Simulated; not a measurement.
**C₂H₃OSb: trial inputs and their diagnosis**

Aim: try 5 inputs for C₂H₃OSb as typed, read how each ends, and find what has to change.

Method: the settings change from run to run; program: unnamed code, Gaussian basis.

### Step 1. The geometry

The structure was relaxed beforehand with PBE0-D4 in a triple-zeta def2 set. Sb takes a core potential in def2 sets; no spin-orbit term is included.

SMILES `C#C[O][SbH2]`, 7 atoms, charge 0, spin multiplicity 1.

Atoms are counted from 1 here; the program's logs count them from 0.

Bond lengths: C1–C2 1.203 Å, C1–H5 1.062 Å, C2–O3 1.283 Å, O3–Sb4 2.018 Å, Sb4–H6 1.713 Å, Sb4–H7 1.712 Å. Angles: C2–C1–H5 178.8°, C1–C2–O3 179.1°, C2–O3–Sb4 119.6°, O3–Sb4–H6 94.0°, O3–Sb4–H7 94.0°, H6–Sb4–H7 90.2°.

As a file:

```xyz
7
C2H3OSb
C     1.82896    0.04267    0.33737
C     0.76493   -0.50472    0.45709
O    -0.36198   -1.10286    0.59525
Sb   -2.01981   -0.31091   -0.23958
H     2.77792    0.50977    0.24367
H    -1.67491    1.27876    0.29584
H    -1.25380    0.01910   -1.73524
```

### Step 2. Attempt 1

The input, in.yaml:

```yaml
crystal:
  periodic: [false, false, false]
  atoms:
    - {symbol: C, position_ang: [1.811956, 0.089453, 0.296704]}
    - {symbol: C, position_ang: [0.758333, -0.490778, 0.428357]}
    - {symbol: O, position_ang: [-0.331022, -1.110386, 0.556616]}
    - {symbol: Sb, position_ang: [-1.960510, -0.326919, -0.259768]}
    - {symbol: H, position_ang: [2.756369, 0.520400, 0.254864]}
    - {symbol: H, position_ang: [-1.654069, 1.248163, 0.259055]}
    - {symbol: H, position_ang: [-1.224142, 0.048224, -1.715325]}
basis:
  gaussian: {orbitals: def2-SVP, fitting: {mean_field: cc-pVTZ-jkfit}}
total_charge: -1
magnetization: {spin_polarized: true, initial_magnetization: 1}
hamiltonian: {xc: {name: SPW92}}
output: {forces: true}
```

Started as:

```
$ dft run in.yaml --threads 2 --pin off --events-out ev --progress --plain --max-ram 4352MiB
```

Output:

```text
Functional definition: SPW92
  name "SPW92"
  cite "Dirac, Proc. Camb. Phil. Soc. 26, 376 (1930) doi:10.1017/S0305004100016108"
  cite "Slater, Phys. Rev. 81, 385 (1951) doi:10.1103/PhysRev.81.385"
  cite "Perdew & Wang, Phys. Rev. B 45, 13244 (1992) doi:10.1103/PhysRevB.45.13244"
  exchange = slater_x
  correlation = pw_c
Error: <dir> the basis set cc-pVTZ-JKFIT has no functions for Sb
```

Run time: 0.05 s. Hardware: 2 threads of AMD EPYC 9B14, shared host.

What is wrong: The program refused the input. The fitting set named has no entry for an element of this molecule. Cure: leave the fitting key out, or name a set that covers all elements and suits the basis. The input also asks for charge -1 and multiplicity 2, not those of the species named; set them back first. Its coordinates are also moved off the relaxed structure.

### Step 3. Attempt 2

The input, in.yaml:

```yaml
crystal:
  periodic: [false, false, false]
  atoms:
    - {symbol: C, position_ang: [1.828960, 0.042671, 0.337373]}
    - {symbol: C, position_ang: [0.764932, -0.504721, 0.457087]}
    - {symbol: O, position_ang: [-0.361979, -1.102864, 0.595255]}
    - {symbol: Sb, position_ang: [-2.019813, -0.310910, -0.239584]}
    - {symbol: H, position_ang: [2.777917, 0.509771, 0.243669]}
    - {symbol: H, position_ang: [-1.674913, 1.278756, 0.295837]}
    - {symbol: H, position_ang: [-1.253804, 0.019098, -1.735237]}
basis:
  gaussian: {orbitals: ANO-RCC-VTZP, fitting: {mean_field: cc-pVTZ-jkfit}, nuclear_model: gaussian}
magnetization: {spin_polarized: true, initial_magnetization: 2}
hamiltonian: {xc: {name: r2SCAN50}, dispersion: d4}
accuracy: high
```

Launched as before.

Output:

```text
Functional definition: r2SCAN50
  name "r2SCAN50"
  cite "Bursch, Neugebauer, Ehlert & Grimme, J. Chem. Phys. 156, 134105 (2022) doi:10.1063/5.0086040"
  cite "Furness, Kaplan, Ning, Perdew & Sun, J. Phys. Chem. Lett. 11, 8208 (2020) doi:10.1021/acs.jpclett.0c02405"
  cite "Furness, Kaplan, Ning, Perdew & Sun, J. Phys. Chem. Lett. 11, 9248 (2020) doi:10.1021/acs.jpclett.0c03077"
  parent r2scan
  parameter a = 0.5
  parameter k0 = 0.174
  parameter k1 = 0.065
  parameter a1 = 4.9479
  exchange = (1 - a)*r2scan_x(k0 = k0, k1 = k1, a1 = a1) + a*exact_x
  correlation = r2scan_c
Error: <dir> the basis set cc-pVTZ-JKFIT has no functions for Sb
```

It took 0.2 s on 2 threads of AMD EPYC 9B14, shared host.

Diagnosis: Refused before any calculation. The fitting set named has no entry for an element of this molecule. Cure: leave the fitting key out, or name a set that covers all elements and suits the basis. The input also asks for charge 0 and multiplicity 3, not those of the species named; set them back first.

### Step 4. Attempt 3

The input, in.yaml:

```yaml
crystal:
  periodic: [false, false, false]
  atoms:
    - {symbol: C, position_ang: [1.821995, 0.041200, 0.331879]}
    - {symbol: C, position_ang: [0.798114, -0.511460, 0.438105]}
    - {symbol: O, position_ang: [-0.352620, -1.083639, 0.628277]}
    - {symbol: Sb, position_ang: [-1.974026, -0.343257, -0.294595]}
    - {symbol: H, position_ang: [2.768522, 0.490909, 0.279859]}
    - {symbol: H, position_ang: [-1.714174, 1.302678, 0.329910]}
    - {symbol: H, position_ang: [-1.246866, 0.041336, -1.750339]}
basis:
  gaussian: {orbitals: def2-TZVPP, point_charges: [{charge: -1.00, position_ang: [6.767, -0.965, 0.220]}]}
magnetization: {spin_polarized: true, initial_magnetization: 4}
hamiltonian: {xc: {name: r2SCANh}, dispersion: d3bj}
```

Same command.

Output:

```text
Warning: the engine holds no damping parameters fitted to this dispersion correction and functional, so the run takes those fitted to r2scanh beside the three-body term, which d3bj leaves out (hamiltonian.dispersion, under Limitations)
Functional definition: r2SCANh
  name "r2SCANh"
  cite "Bursch, Neugebauer, Ehlert & Grimme, J. Chem. Phys. 156, 134105 (2022) doi:10.1063/5.0086040"
  cite "Furness, Kaplan, Ning, Perdew & Sun, J. Phys. Chem. Lett. 11, 8208 (2020) doi:10.1021/acs.jpclett.0c02405"
  cite "Furness, Kaplan, Ning, Perdew & Sun, J. Phys. Chem. Lett. 11, 9248 (2020) doi:10.1021/acs.jpclett.0c03077"
  parent r2scan
  parameter a = 0.1
  parameter k0 = 0.174
  parameter k1 = 0.065
  parameter a1 = 4.9479
  exchange = (1 - a)*r2scan_x(k0 = k0, k1 = k1, a1 = a1) + a*exact_x
  correlation = r2scan_c
1074 factors; their error is unknown
mean field evaluation 1: about -10677.5592 eV, gradient 5.5e1 eV
mean field evaluation 2: about -10455.8475 eV, gradient 1.6e2 eV
mean field evaluation 4: about -10697.1533 eV, gradient 1.1e1 eV
mean field evaluation 8: about -10697.7864 eV, gradient 5.3e-1 eV
mean field evaluation 16: about -10697.8656 eV, gradient 5.7e-2 eV
mean field evaluation 32: about -10697.8657 eV, gradient 1.1e-4 eV
mean field -10697.86567280 eV, -393.1393122016 hartree, gradient 1.6e-5 eV, S^2 6.019931; 7 other end points of the search recorded, 0 dependent functions left out
reference -10697.86568898 eV, -393.1393127962 hartree; 25, 21 occupied and 160, 164 virtual orbitals, 1074 factors
Total energy: -10697.90878646 eV, -393.1408965995 hartree
```

Wall time 17 s (2 threads of AMD EPYC 9B14, shared host); peak memory 0.56 GiB.

What is wrong: It ended without an error, which proves nothing about the input. The spin is set far too high for this molecule. Its coordinates are also moved off the relaxed structure. It asks for 4 unpaired electrons; the ground state has 0. Its energy belongs to an excited spin state, not the ground state. Cure: set initial_magnetization back to that of the ground state, and remove the point charge.

### Step 5. Attempt 4

The input, in.yaml:

```yaml
crystal:
  periodic: [false, false, false]
  atoms:
    - {symbol: C, position_ang: [1.905952, 0.244095, 0.327805]}
    - {symbol: C, position_ang: [0.537945, -0.536511, 0.335103]}
    - {symbol: O, position_ang: [-0.524244, -1.179945, 0.477080]}
    - {symbol: Sb, position_ang: [-1.997321, -0.361671, -0.147372]}
    - {symbol: H, position_ang: [2.833665, 0.626657, 0.057944]}
    - {symbol: H, position_ang: [-1.637484, 1.434126, 0.280967]}
    - {symbol: H, position_ang: [-1.372753, -0.215745, -1.648247]}
basis:
  gaussian: {orbitals: def2-mTZVP}
hamiltonian: {xc: {name: PBE1PBE}, dispersion: d3bjatm, pseudopotentials: {relativity: scalar}}
scf: {lower_state_search: off}
output: {forces: true}
```

The command is unchanged.

Output:

```text
Error: YAML parse error: error: line 13 column 19: hamiltonian.xc: no functional is named "PBE1PBE"; the names, which are not case-sensitive, are SVWN5, SPW92, PBE, PBE0, PBEsol, revPBE, revPBE0, RPBE, rPW86-PBE, HSE06, wPBEh, LC-wPBE, HISS, HF, BLYP, B3LYP, B3LYP5, BHLYP, CAM-B3LYP, r2SCAN, r2SCANh, r2SCAN0, r2SCAN50, B97, wB97, wB97X, wB97X-V, B97M-V, wB97M-V, B2PLYP, B2GP-PLYP, PBE0-DH, PBE-QIDH
  --> <input>:13:19
   |
11 | basis:
12 |   gaussian: {orbitals: def2-mTZVP}
13 | hamiltonian: {xc: {name: PBE1PBE}, dispersion: d3bjatm, pseudopotentials: {relativi…
   |                   ^ hamiltonian.xc: no functional is named "PBE1PBE"; the names, which are not case-sensitive, are SVWN5, SPW92, PBE, PBE0, PBEsol, revPBE, revPBE0, RPBE, rPW86-PBE, HSE06, wPBEh, LC-wPBE, HISS, HF, BLYP, B3LYP, B3LYP5, BHLYP, CAM-B3LYP, r2SCAN, r2SCANh, r2SCAN0, r2SCAN50, B97, wB97, wB97X, wB97X-V, B97M-V, wB97M-V, B2PLYP, B2GP-PLYP, PBE0-DH, PBE-QIDH
14 | scf: {lower_state_search: off}
15 | output: {forces: true}
   |
```

Run time: 0.05 s. Hardware: 2 threads of AMD EPYC 9B14, shared host.

**Diagnosis.** Refused before any calculation. The method's name isn't one that the program takes here. Its coordinates are also moved off the relaxed structure. Cure: name a functional that the program knows.

### Step 6. Attempt 5

The input, in.yaml:

```yaml
crystal:
  periodic: [false, false, false]
  atoms:
    - {symbol: C, position_ang: [1.828960, 0.042671, 0.337373]}
    - {symbol: C, position_ang: [0.764932, -0.504721, 0.457087]}
    - {symbol: O, position_ang: [-0.361979, -1.102864, 0.595255]}
    - {symbol: Sb, position_ang: [-2.019813, -0.310910, -0.239584]}
    - {symbol: H, position_ang: [2.777917, 0.509771, 0.243669]}
    - {symbol: H, position_ang: [-1.674913, 1.278756, 0.295837]}
    - {symbol: H, position_ang: [-1.253804, 0.019098, -1.735237]}
basis:
  gaussian: {orbitals: def2-SVPD, final_grid: {core_spheres: 20, valence_spheres: 16, degree: 47}}
magnetization: {spin_polarized: true, initial_magnetization: 1}
hamiltonian: {xc: {name: B2GP-PLYP}}
```

Launched as before.

Output:

```text
Error: a molecule whose nuclei and cores have a total charge of 46 cannot have a net charge of 0 together with 1 unpaired electrons
```

Wall time 0.05 s (2 threads of AMD EPYC 9B14, shared host).

**Diagnosis.** Refused before any calculation. The number of unpaired electrons doesn't fit the electron count. To mend it, make charge and initial_magnetization agree: an even electron count takes an even number of unpaired electrons.

### Step 7. How the tries ended

| attempt | level | ended | cause | time |
| --- | --- | --- | --- | --- |
| 1 | SPW92/def2-SVP | refused | the fitting set named has no entry for an element of this molecule | 0.05 s |
| 2 | r2SCAN50/ANO-RCC-VTZP | refused | the fitting set named has no entry for an element of this molecule | 0.2 s |
| 3 | r2SCANh/def2-TZVPP | converged | the spin is set far too high for this molecule | 17 s |
| 4 | PBE1PBE/def2-mTZVP | refused | the method's name isn't one that the program takes here | 0.05 s |
| 5 | B2GP-PLYP/def2-SVPD | refused | the number of unpaired electrons doesn't fit the electron count | 0.05 s |

4 refused, 1 converged. A refusal costs next to no computing time. The dangerous case is the input that converges on a wrong geometry, charge, spin, basis or grid: often only a look at the input shows it.
